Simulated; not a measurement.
# C₆H₅NO₂: a ladder of functionals and wavefunction methods

How much do the methods differ for C₆H₅NO₂? The plan is to run it at one geometry with functionals of several rungs and with coupled cluster. The yardstick is the atomisation energy at the CCSD(T) limit.

Program: an electronic-structure code, Gaussian basis. Level of theory: functionals in def2-TZVPP, the program's frozen cores in correlated methods. These are calculated values, not measurements.

The runs, in order: LDA (SPW92), PBE-D4, revPBE-D4, BLYP-D4, r2SCAN-D4, B97M-V, PBE0-D4, B3LYP-D4, r2SCANh-D4, r2SCAN0-D4, HSE06-D4, BHLYP-D4, CAM-B3LYP-D4, LC-ωPBE, ωB97X-V, ωB97M-V, B2PLYP, PBE-QIDH; CCSD(T)/def2-SVP; CCSD(T)/def2-TZVPP; MP2/def2-QZVPP; extrapolation to the limit; RPA on PBE.

## (1) Structure used throughout

The geometry comes from an earlier relaxation with PBE0-D4 in a triple-zeta def2 set; it is a stationary point, not always the lowest conformer.

14 atoms, charge 0, spin multiplicity 1.

Atoms are counted from 1 here; the program's logs count them from 0.

Bond lengths: O1–N2 1.212 Å, N2–O3 1.212 Å, N2–C4 1.467 Å, C4–C5 1.384 Å, C4–C9 1.384 Å, C5–C6 1.384 Å, C5–H10 1.081 Å, C6–C7 1.388 Å, C6–H11 1.083 Å, C7–C8 1.388 Å, C7–H12 1.084 Å, C8–C9 1.384 Å, C8–H13 1.083 Å, C9–H14 1.081 Å. Angles: O1–N2–O3 125.0°, O1–N2–C4 117.5°, O3–N2–C4 117.5°, N2–C4–C5 118.8°, N2–C4–C9 118.8°, C5–C4–C9 122.4°, C4–C5–C6 118.5°, C4–C5–H10 119.5°, C6–C5–H10 122.0°, C5–C6–C7 120.1°, C5–C6–H11 119.7°, C7–C6–H11 120.2°, C6–C7–C8 120.4°, C6–C7–H12 119.8°, C8–C7–H12 119.8°, C7–C8–C9 120.1°, C7–C8–H13 120.2°, C9–C8–H13 119.7° and more.

## (2) LDA

This LDA is Slater exchange with PW92 correlation.

File in.yaml:

```yaml
crystal:
  periodic: [false, false, false]
  atoms:
    - {symbol: O, position_ang: [2.706726, -1.308398, -0.615299]}
    - {symbol: N, position_ang: [1.794448, -1.451795, 0.169319]}
    - {symbol: O, position_ang: [1.750513, -2.297702, 1.035894]}
    - {symbol: C, position_ang: [0.656878, -0.531535, 0.061949]}
    - {symbol: C, position_ang: [0.681999, 0.448278, -0.914661]}
    - {symbol: C, position_ang: [-0.394763, 1.313202, -1.009607]}
    - {symbol: C, position_ang: [-1.468398, 1.188049, -0.138544]}
    - {symbol: C, position_ang: [-1.471795, 0.196963, 0.833486]}
    - {symbol: C, position_ang: [-0.401967, -0.675068, 0.940968]}
    - {symbol: H, position_ang: [1.533837, 0.517803, -1.577008]}
    - {symbol: H, position_ang: [-0.395232, 2.087808, -1.766843]}
    - {symbol: H, position_ang: [-2.308637, 1.868008, -0.217734]}
    - {symbol: H, position_ang: [-2.311201, 0.102063, 1.511580]}
    - {symbol: H, position_ang: [-0.372409, -1.457666, 1.686512]}
basis:
  gaussian: {orbitals: def2-TZVPP}
hamiltonian: {xc: lda}
output: {orbitals: {seedname: orbitals}}
```

Command:

```console
$ dft run in.yaml --threads 2 --pin off --events-out ev --progress --plain --max-ram 32768MiB --backend cuda --devices 0, --max-vram 18GiB
```

Log, cut to the lines that bear on the results:

```text
Functional definition: SPW92
  name "SPW92"
  cite "Dirac, Proc. Camb. Phil. Soc. 26, 376 (1930) doi:10.1017/S0305004100016108"
  cite "Slater, Phys. Rev. 81, 385 (1951) doi:10.1103/PhysRev.81.385"
  cite "Perdew & Wang, Phys. Rev. B 45, 13244 (1992) doi:10.1103/PhysRevB.45.13244"
[...]
1832 factors; their error is unknown
[...]
mean field -11791.53719344 eV, -433.3309992681 hartree, gradient 3.1e-5 eV, S^2 0.000000; 0 other end points of the search recorded, 0 dependent functions left out
reference -11791.53723205 eV, -433.3310006867 hartree; 32, 32 occupied and 317, 317 virtual orbitals, 1832 factors
Total energy: -11791.53723205 eV, -433.3310006867 hartree
```

It took 6 s on 1 × H100 (card shared with other runs) with 2 threads of AMD EPYC 7R13, shared host; peak host memory 0.86 GiB.

Atomisation energy: 7795.6 kJ/mol (free atoms -11710.741 eV, run apart). HOMO -6.99 eV, LUMO -3.63 eV.

## (3) PBE-D4 (GGA)

in.yaml: that of step 2 with these lines changed.

```diff
@@ -19,3 +19,3 @@
   gaussian: {orbitals: def2-TZVPP}
-hamiltonian: {xc: lda}
-output: {orbitals: {seedname: orbitals}}
+hamiltonian: {xc: pbe, dispersion: d4}
+output: {forces: true, orbitals: {seedname: orbitals}}
```

The command is unchanged.

Log, cut to the lines that bear on the results:

```text
Functional definition: PBE
  name "PBE"
  cite "Perdew, Burke & Ernzerhof, Phys. Rev. Lett. 77, 3865 (1996) doi:10.1103/PhysRevLett.77.3865"
  parent pbe
[...]
1832 factors; their error is unknown
[...]
mean field -11875.94646041 eV, -436.4329826143 hartree, gradient 3.5e-5 eV, S^2 0.000000; 0 other end points of the search recorded, 0 dependent functions left out
[...]
Atom 10 at    -0.395232     2.087808    -1.766843 Å, force    -0.003451     0.174439    -0.168523 eV/Å
Atom 11 at    -2.308637     1.868008    -0.217734 Å, force    -0.185625     0.150107    -0.017597 eV/Å
Atom 12 at    -2.311201     0.102063     1.511580 Å, force    -0.189605    -0.018511     0.150182 eV/Å
Atom 13 at    -0.372409    -1.457666     1.686512 Å, force     0.012119    -0.174693     0.162606 eV/Å
Dipole moment:    -0.699657     0.566084    -0.066002 e Å
```

Run time: 9 s. Hardware: 1 × H100 (card shared with other runs) with 2 threads of AMD EPYC 7R13, shared host; peak host memory 0.88 GiB.

With the free atoms at this level, -11804.990 eV in sum, the atomisation energy is 6884.7 kJ/mol. HOMO -6.74 eV, LUMO -3.34 eV.

## (4) revPBE-D4 (GGA)

in.yaml: that of step 3 with these lines changed.

```diff
@@ -19,3 +19,3 @@
   gaussian: {orbitals: def2-TZVPP}
-hamiltonian: {xc: pbe, dispersion: d4}
-output: {forces: true, orbitals: {seedname: orbitals}}
+hamiltonian: {xc: {name: revPBE}, dispersion: d4}
+output: {orbitals: {seedname: orbitals}}
```

The command is unchanged.

Log, cut to the lines that bear on the results:

```text
Functional definition: revPBE
  name "revPBE"
  cite "Zhang & Yang, Phys. Rev. Lett. 80, 890 (1998) doi:10.1103/PhysRevLett.80.890"
  cite "Perdew, Burke & Ernzerhof, Phys. Rev. Lett. 77, 3865 (1996) doi:10.1103/PhysRevLett.77.3865"
[...]
1832 factors; their error is unknown
[...]
mean field -11886.36025062 eV, -436.8156823460 hartree, gradient 7.8e-5 eV, S^2 0.000000; 0 other end points of the search recorded, 0 dependent functions left out
reference -11886.36030425 eV, -436.8156843169 hartree; 32, 32 occupied and 317, 317 virtual orbitals, 1832 factors
Total energy: -11887.68860941 eV, -436.8644986311 hartree
```

It took 7 s on 1 × H100 (card shared with other runs) with 2 threads of AMD EPYC 7R13, shared host; peak host memory 0.87 GiB.

With the free atoms at this level, -11818.566 eV in sum, the atomisation energy is 6669.3 kJ/mol. HOMO -6.65 eV, LUMO -3.23 eV.

## (5) BLYP-D4 (GGA)

in.yaml: that of step 4 with these lines changed.

```diff
@@ -19,3 +19,3 @@
   gaussian: {orbitals: def2-TZVPP}
-hamiltonian: {xc: {name: revPBE}, dispersion: d4}
+hamiltonian: {xc: {name: BLYP}, dispersion: d4}
 output: {orbitals: {seedname: orbitals}}
```

The command is unchanged.

Log, cut to the lines that bear on the results:

```text
Functional definition: BLYP
  name "BLYP"
  cite "Becke, Phys. Rev. A 38, 3098 (1988) doi:10.1103/PhysRevA.38.3098"
  cite "Lee, Yang & Parr, Phys. Rev. B 37, 785 (1988) doi:10.1103/PhysRevB.37.785"
[...]
1832 factors; their error is unknown
[...]
mean field -11886.31304378 eV, -436.8139475265 hartree, gradient 2.3e-5 eV, S^2 0.000000; 0 other end points of the search recorded, 0 dependent functions left out
reference -11886.31344044 eV, -436.8139621035 hartree; 32, 32 occupied and 317, 317 virtual orbitals, 1832 factors
Total energy: -11887.20145295 eV, -436.8465959615 hartree
```

Wall time 6.5 s (1 × H100 (card shared with other runs) with 2 threads of AMD EPYC 7R13, shared host); peak host memory 0.87 GiB.

Atomisation energy: 6615.7 kJ/mol (free atoms -11818.634 eV, run apart). HOMO -6.64 eV, LUMO -3.22 eV.

## (6) r2SCAN-D4 (meta-GGA)

in.yaml: that of step 5 with these lines changed.

```diff
@@ -19,3 +19,3 @@
   gaussian: {orbitals: def2-TZVPP}
-hamiltonian: {xc: {name: BLYP}, dispersion: d4}
-output: {orbitals: {seedname: orbitals}}
+hamiltonian: {xc: r2scan, dispersion: d4}
+output: {forces: true, orbitals: {seedname: orbitals}}
```

The command is unchanged.

Log, cut to the lines that bear on the results:

```text
Functional definition: r2SCAN
  name "r2SCAN"
  cite "Furness, Kaplan, Ning, Perdew & Sun, J. Phys. Chem. Lett. 11, 8208 (2020) doi:10.1021/acs.jpclett.0c02405"
  cite "Furness, Kaplan, Ning, Perdew & Sun, J. Phys. Chem. Lett. 11, 9248 (2020) doi:10.1021/acs.jpclett.0c03077"
  parent r2scan
[...]
1832 factors; their error is unknown
[...]
Atom 10 at    -0.395232     2.087808    -1.766843 Å, force    -0.001803     0.000615     0.000303 eV/Å
Atom 11 at    -2.308637     1.868008    -0.217734 Å, force     0.001136    -0.001034     0.000000 eV/Å
Atom 12 at    -2.311201     0.102063     1.511580 Å, force    -0.001059     0.001374    -0.000731 eV/Å
Atom 13 at    -0.372409    -1.457666     1.686512 Å, force     0.000723     0.006741    -0.007184 eV/Å
Dipole moment:    -0.726280     0.587626    -0.068516 e Å
```

Run time: 11 s. Hardware: 1 × H100 (card shared with other runs) with 2 threads of AMD EPYC 7R13, shared host; peak host memory 0.9 GiB.

With the free atoms at this level, -11815.059 eV in sum, the atomisation energy is 6587.5 kJ/mol. HOMO -7.13 eV, LUMO -3.28 eV.

## (7) B97M-V (meta-GGA)

in.yaml: that of step 6 with these lines changed.

```diff
@@ -19,3 +19,3 @@
   gaussian: {orbitals: def2-TZVPP}
-hamiltonian: {xc: r2scan, dispersion: d4}
-output: {forces: true, orbitals: {seedname: orbitals}}
+hamiltonian: {xc: {name: B97M-V}}
+output: {orbitals: {seedname: orbitals}}
```

Same command.

Log, cut to the lines that bear on the results:

```text
Functional definition: B97M-V
  name "B97M-V"
  cite "Mardirossian & Head-Gordon, J. Chem. Phys. 142, 074111 (2015) doi:10.1063/1.4907719"
  cite "Becke, J. Chem. Phys. 107, 8554 (1997) doi:10.1063/1.475007"
  cite "Vydrov & Van Voorhis, J. Chem. Phys. 133, 244103 (2010) doi:10.1063/1.3521275"
  # Of w^i u^j: cxij and so on, Table III.
[...]
  gx(w, u) = cx00 + cx01*u + cx02*u^2 + (cx10 + cx11*u)*w
[...]
  gos(w, u) = cos00 + cos01*u + cos03*u^3 + cos10*w + cos32*w^3*u^2
[...]
      + integral(e_c_pw_mod_opposite_spin*gos(b97_w_opposite, b97_u_opposite)) + vv10(b, c)
1832 factors; their error is unknown
[...]
mean field -11888.42039032 eV, -436.8913910834 hartree, gradient 7.3e-5 eV, S^2 0.000000; 0 other end points of the search recorded, 0 dependent functions left out
reference -11888.42044849 eV, -436.8913932211 hartree; 32, 32 occupied and 317, 317 virtual orbitals, 1832 factors
Total energy: -11888.42044849 eV, -436.8913932211 hartree
```

It took 8.5 s on 1 × H100 (card shared with other runs) with 2 threads of AMD EPYC 7R13, shared host; peak host memory 0.95 GiB.

With the free atoms at this level, -11820.536 eV in sum, the atomisation energy is 6549.9 kJ/mol. HOMO -7.24 eV, LUMO -3.17 eV.

## (8) PBE0-D4 (hybrid)

in.yaml: that of step 7 with these lines changed.

```diff
@@ -19,3 +19,3 @@
   gaussian: {orbitals: def2-TZVPP}
-hamiltonian: {xc: {name: B97M-V}}
+hamiltonian: {xc: pbe0, dispersion: d4}
 output: {orbitals: {seedname: orbitals}}
```

Its log isn't repeated here (it stands with the study of this molecule's fields); it ends on a total energy of -11876.285306 eV.

With the free atoms at this level, -11807.522 eV in sum, the atomisation energy is 6634.6 kJ/mol. HOMO -8.13 eV, LUMO -2.47 eV.

## (9) B3LYP-D4 (hybrid)

B3LYP here takes the VWN-RPA correlation.

in.yaml: that of step 8 with these lines changed.

```diff
@@ -19,3 +19,3 @@
   gaussian: {orbitals: def2-TZVPP}
-hamiltonian: {xc: pbe0, dispersion: d4}
-output: {orbitals: {seedname: orbitals}}
+hamiltonian: {xc: {name: B3LYP}, dispersion: d4}
+output: {forces: true, orbitals: {seedname: orbitals}}
```

Launched as before.

Log, cut to the lines that bear on the results:

```text
Functional definition: B3LYP
  name "B3LYP"
  cite "Stephens, Devlin, Chabalowski & Frisch, J. Phys. Chem. 98, 11623 (1994) doi:10.1021/j100096a001"
  cite "Becke, Phys. Rev. A 38, 3098 (1988) doi:10.1103/PhysRevA.38.3098"
  cite "Lee, Yang & Parr, Phys. Rev. B 37, 785 (1988) doi:10.1103/PhysRevB.37.785"
  cite "Vosko, Wilk & Nusair, Can. J. Phys. 58, 1200 (1980) doi:10.1139/p80-159"
[...]
1832 factors; their error is unknown
[...]
Atom 10 at    -0.395232     2.087808    -1.766843 Å, force    -0.002462    -0.052287     0.052445 eV/Å
Atom 11 at    -2.308637     1.868008    -0.217734 Å, force     0.057666    -0.046786     0.005324 eV/Å
Atom 12 at    -2.311201     0.102063     1.511580 Å, force     0.056180     0.008493    -0.047538 eV/Å
Atom 13 at    -0.372409    -1.457666     1.686512 Å, force    -0.017699     0.076920    -0.063038 eV/Å
Dipole moment:    -0.738499     0.597509    -0.069668 e Å
```

It took 13 s on 1 × H100 (card shared with other runs) with 2 threads of AMD EPYC 7R13, shared host; peak host memory 0.92 GiB.

With the free atoms at this level, -11822.372 eV in sum, the atomisation energy is 6531.4 kJ/mol. HOMO -7.90 eV, LUMO -2.70 eV.

## (10) r2SCANh-D4 (hybrid)

in.yaml: that of step 9 with these lines changed.

```diff
@@ -19,3 +19,3 @@
   gaussian: {orbitals: def2-TZVPP}
-hamiltonian: {xc: {name: B3LYP}, dispersion: d4}
-output: {forces: true, orbitals: {seedname: orbitals}}
+hamiltonian: {xc: {name: r2SCANh}, dispersion: d4}
+output: {orbitals: {seedname: orbitals}}
```

Launched as before.

Log, cut to the lines that bear on the results:

```text
Functional definition: r2SCANh
  name "r2SCANh"
  cite "Bursch, Neugebauer, Ehlert & Grimme, J. Chem. Phys. 156, 134105 (2022) doi:10.1063/5.0086040"
  cite "Furness, Kaplan, Ning, Perdew & Sun, J. Phys. Chem. Lett. 11, 8208 (2020) doi:10.1021/acs.jpclett.0c02405"
  cite "Furness, Kaplan, Ning, Perdew & Sun, J. Phys. Chem. Lett. 11, 9248 (2020) doi:10.1021/acs.jpclett.0c03077"
  parent r2scan
[...]
1832 factors; their error is unknown
[...]
mean field -11882.42163686 eV, -436.6709409599 hartree, gradient 2.8e-5 eV, S^2 0.000000; 0 other end points of the search recorded, 0 dependent functions left out
reference -11882.42164719 eV, -436.6709413394 hartree; 32, 32 occupied and 317, 317 virtual orbitals, 1832 factors
Total energy: -11882.53049928 eV, -436.6749415800 hartree
```

Wall time 11 s (1 × H100 (card shared with other runs) with 2 threads of AMD EPYC 7R13, shared host); peak host memory 0.89 GiB.

Atomisation energy: 6508.1 kJ/mol (free atoms -11815.079 eV, run apart). HOMO -7.69 eV, LUMO -2.95 eV.

## (11) r2SCAN0-D4 (hybrid)

in.yaml: that of step 10 with these lines changed.

```diff
@@ -19,3 +19,3 @@
   gaussian: {orbitals: def2-TZVPP}
-hamiltonian: {xc: {name: r2SCANh}, dispersion: d4}
+hamiltonian: {xc: {name: r2SCAN0}, dispersion: d4}
 output: {orbitals: {seedname: orbitals}}
```

The command is unchanged.

Log, cut to the lines that bear on the results:

```text
Functional definition: r2SCAN0
  name "r2SCAN0"
  cite "Bursch, Neugebauer, Ehlert & Grimme, J. Chem. Phys. 156, 134105 (2022) doi:10.1063/5.0086040"
  cite "Furness, Kaplan, Ning, Perdew & Sun, J. Phys. Chem. Lett. 11, 8208 (2020) doi:10.1021/acs.jpclett.0c02405"
  cite "Furness, Kaplan, Ning, Perdew & Sun, J. Phys. Chem. Lett. 11, 9248 (2020) doi:10.1021/acs.jpclett.0c03077"
  parent r2scan
[...]
1832 factors; their error is unknown
[...]
mean field -11881.26628273 eV, -436.6284824789 hartree, gradient 3.1e-5 eV, S^2 0.000000; 0 other end points of the search recorded, 0 dependent functions left out
reference -11881.26629168 eV, -436.6284828076 hartree; 32, 32 occupied and 317, 317 virtual orbitals, 1832 factors
Total energy: -11881.38569008 eV, -436.6328706181 hartree
```

Run time: 11 s. Hardware: 1 × H100 (card shared with other runs) with 2 threads of AMD EPYC 7R13, shared host; peak host memory 0.9 GiB.

With the free atoms at this level, -11815.126 eV in sum, the atomisation energy is 6393.0 kJ/mol. HOMO -8.27 eV, LUMO -2.45 eV.

## (12) HSE06-D4 (hybrid)

HSE06 is the plane-wave form, built on full-range PBE exchange.

in.yaml: that of step 11 with these lines changed.

```diff
@@ -19,3 +19,3 @@
   gaussian: {orbitals: def2-TZVPP}
-hamiltonian: {xc: {name: r2SCAN0}, dispersion: d4}
+hamiltonian: {xc: hse06, dispersion: d4}
 output: {orbitals: {seedname: orbitals}}
```

The command is unchanged.

Log, cut to the lines that bear on the results:

```text
Functional definition: HSE06
  name "HSE06"
  cite "Heyd, Scuseria & Ernzerhof, J. Chem. Phys. 118, 8207 (2003) doi:10.1063/1.1564060"
  cite "Krukau, Vydrov, Izmaylov & Scuseria, J. Chem. Phys. 125, 224106 (2006) doi:10.1063/1.2404663"
  cite "Heyd & Scuseria, J. Chem. Phys. 120, 7274 (2004) doi:10.1063/1.1668634"
  cite "Ernzerhof & Perdew, J. Chem. Phys. 109, 3313 (1998) doi:10.1063/1.476928"
[...]
1832 factors; their error is unknown
128 factors; integrals over basis functions are off by at most 2.6e-7 eV
[...]
mean field -11875.36261095 eV, -436.4115265427 hartree, gradient 2.5e-5 eV, S^2 0.000000; 0 other end points of the search recorded, 0 dependent functions left out
reference -11875.36265209 eV, -436.4115280545 hartree; 32, 32 occupied and 317, 317 virtual orbitals, 1832 factors
Total energy: -11875.67325765 eV, -436.4229425984 hartree
```

Wall time 12 s (1 × H100 (card shared with other runs) with 2 threads of AMD EPYC 7R13, shared host); peak host memory 0.89 GiB.

Atomisation energy: 6642.1 kJ/mol (free atoms -11806.832 eV, run apart). HOMO -7.73 eV, LUMO -2.85 eV.

## (13) BHLYP-D4 (hybrid)

in.yaml: that of step 12 with these lines changed.

```diff
@@ -19,3 +19,3 @@
   gaussian: {orbitals: def2-TZVPP}
-hamiltonian: {xc: hse06, dispersion: d4}
+hamiltonian: {xc: {name: BHLYP}, dispersion: d4}
 output: {orbitals: {seedname: orbitals}}
```

Same command.

Log, cut to the lines that bear on the results:

```text
Functional definition: BHLYP
  name "BHLYP"
  cite "Becke, J. Chem. Phys. 98, 1372 (1993) doi:10.1063/1.464304"
  cite "Becke, Phys. Rev. A 38, 3098 (1988) doi:10.1103/PhysRevA.38.3098"
  cite "Lee, Yang & Parr, Phys. Rev. B 37, 785 (1988) doi:10.1103/PhysRevB.37.785"
[...]
2144 factors; their error is unknown
[...]
mean field -11882.23348751 eV, -436.6640265987 hartree, gradient 4.1e-5 eV, S^2 0.000000; 0 other end points of the search recorded, 0 dependent functions left out
reference -11882.23368163 eV, -436.6640337327 hartree; 32, 32 occupied and 317, 317 virtual orbitals, 2144 factors
Total energy: -11882.68321765 eV, -436.6805538767 hartree
```

It took 8 s on 1 × H100 (card shared with other runs) with 2 threads of AMD EPYC 7R13, shared host; peak host memory 0.88 GiB.

With the free atoms at this level, -11818.566 eV in sum, the atomisation energy is 6186.4 kJ/mol. HOMO -8.94 eV, LUMO -1.47 eV.

## (14) CAM-B3LYP-D4 (range-separated)

in.yaml: that of step 13 with these lines changed.

```diff
@@ -19,3 +19,3 @@
   gaussian: {orbitals: def2-TZVPP}
-hamiltonian: {xc: {name: BHLYP}, dispersion: d4}
+hamiltonian: {xc: {name: CAM-B3LYP}, dispersion: d4}
 output: {orbitals: {seedname: orbitals}}
```

The command is unchanged.

Log, cut to the lines that bear on the results:

```text
Functional definition: CAM-B3LYP
  name "CAM-B3LYP"
  cite "Yanai, Tew & Handy, Chem. Phys. Lett. 393, 51 (2004) doi:10.1016/j.cplett.2004.06.011"
  cite "Iikura, Tsuneda, Yanai & Hirao, J. Chem. Phys. 115, 3540 (2001) doi:10.1063/1.1383587"
  cite "Becke, Phys. Rev. A 38, 3098 (1988) doi:10.1103/PhysRevA.38.3098"
  cite "Lee, Yang & Parr, Phys. Rev. B 37, 785 (1988) doi:10.1103/PhysRevB.37.785"
[...]
  # Exact exchange under (alpha + beta erf(omega r))/r, Becke's under what is left of 1/r.
[...]
1832 factors; their error is unknown
438 factors; integrals over basis functions are off by at most 6.9e-6 eV
[...]
mean field -11883.86191032 eV, -436.7238700332 hartree, gradient 2.5e-5 eV, S^2 0.000000; 0 other end points of the search recorded, 0 dependent functions left out
reference -11883.86205088 eV, -436.7238751989 hartree; 32, 32 occupied and 317, 317 virtual orbitals, 1832 factors
Total energy: -11884.19882313 eV, -436.7362513509 hartree
```

Wall time 10 s (1 × H100 (card shared with other runs) with 2 threads of AMD EPYC 7R13, shared host); peak host memory 0.89 GiB.

Atomisation energy: 6540.0 kJ/mol (free atoms -11816.417 eV, run apart). HOMO -9.35 eV, LUMO -1.40 eV.

## (15) LC-ωPBE (range-separated)

in.yaml: that of step 14 with these lines changed.

```diff
@@ -19,3 +19,3 @@
   gaussian: {orbitals: def2-TZVPP}
-hamiltonian: {xc: {name: CAM-B3LYP}, dispersion: d4}
+hamiltonian: {xc: {name: LC-wPBE}}
 output: {orbitals: {seedname: orbitals}}
```

Same command.

Log, cut to the lines that bear on the results:

```text
Functional definition: LC-wPBE
  name "LC-wPBE"
  cite "Vydrov & Scuseria, J. Chem. Phys. 125, 234109 (2006) doi:10.1063/1.2409292"
  cite "Heyd & Scuseria, J. Chem. Phys. 120, 7274 (2004) doi:10.1063/1.1668634"
  cite "Ernzerhof & Perdew, J. Chem. Phys. 109, 3313 (1998) doi:10.1063/1.476928"
  cite "Perdew, Burke & Ernzerhof, Phys. Rev. Lett. 77, 3865 (1996) doi:10.1103/PhysRevLett.77.3865"
  parent pbe
[...]
1832 factors; their error is unknown
523 factors; integrals over basis functions are off by at most 1.5e-5 eV
[...]
mean field -11881.05735347 eV, -436.6208044700 hartree, gradient 2.6e-5 eV, S^2 0.000000; 0 other end points of the search recorded, 0 dependent functions left out
reference -11881.05735347 eV, -436.6208044703 hartree; 32, 32 occupied and 317, 317 virtual orbitals, 1832 factors
Total energy: -11881.05735347 eV, -436.6208044703 hartree
```

Wall time 7 s (1 × H100 (card shared with other runs) with 2 threads of AMD EPYC 7R13, shared host); peak host memory 0.88 GiB.

Atomisation energy: 6540.6 kJ/mol (free atoms -11813.268 eV, run apart). HOMO -10.66 eV, LUMO -0.32 eV.

## (16) ωB97X-V (range-separated)

in.yaml: that of step 15 with these lines changed.

```diff
@@ -19,3 +19,3 @@
   gaussian: {orbitals: def2-TZVPP}
-hamiltonian: {xc: {name: LC-wPBE}}
+hamiltonian: {xc: {name: wB97X-V}}
 output: {orbitals: {seedname: orbitals}}
```

Same command.

Log, cut to the lines that bear on the results:

```text
Functional definition: wB97X-V
  name "wB97X-V"
  cite "Mardirossian & Head-Gordon, Phys. Chem. Chem. Phys. 16, 9904 (2014) doi:10.1039/C3CP54374A"
  cite "Becke, J. Chem. Phys. 107, 8554 (1997) doi:10.1063/1.475007"
  cite "Vydrov & Van Voorhis, J. Chem. Phys. 133, 244103 (2010) doi:10.1063/1.3521275"
[...]
      + integral(e_c_pw_opposite_spin*poly(b97_u_opposite, cos0, cos1)) + vv10(b, c)
1832 factors; their error is unknown
421 factors; integrals over basis functions are off by at most 4.7e-6 eV
[...]
mean field -11885.63087085 eV, -436.7888781337 hartree, gradient 3.9e-5 eV, S^2 0.000000; 0 other end points of the search recorded, 0 dependent functions left out
reference -11885.63086892 eV, -436.7888780627 hartree; 32, 32 occupied and 317, 317 virtual orbitals, 1832 factors
Total energy: -11885.63086892 eV, -436.7888780627 hartree
```

Run time: 7.5 s. Hardware: 1 × H100 (card shared with other runs) with 2 threads of AMD EPYC 7R13, shared host; peak host memory 0.95 GiB.

Atomisation energy: 6521.0 kJ/mol (free atoms -11818.045 eV, run apart). HOMO -10.29 eV, LUMO -0.32 eV.

[end of part 1 of 2]
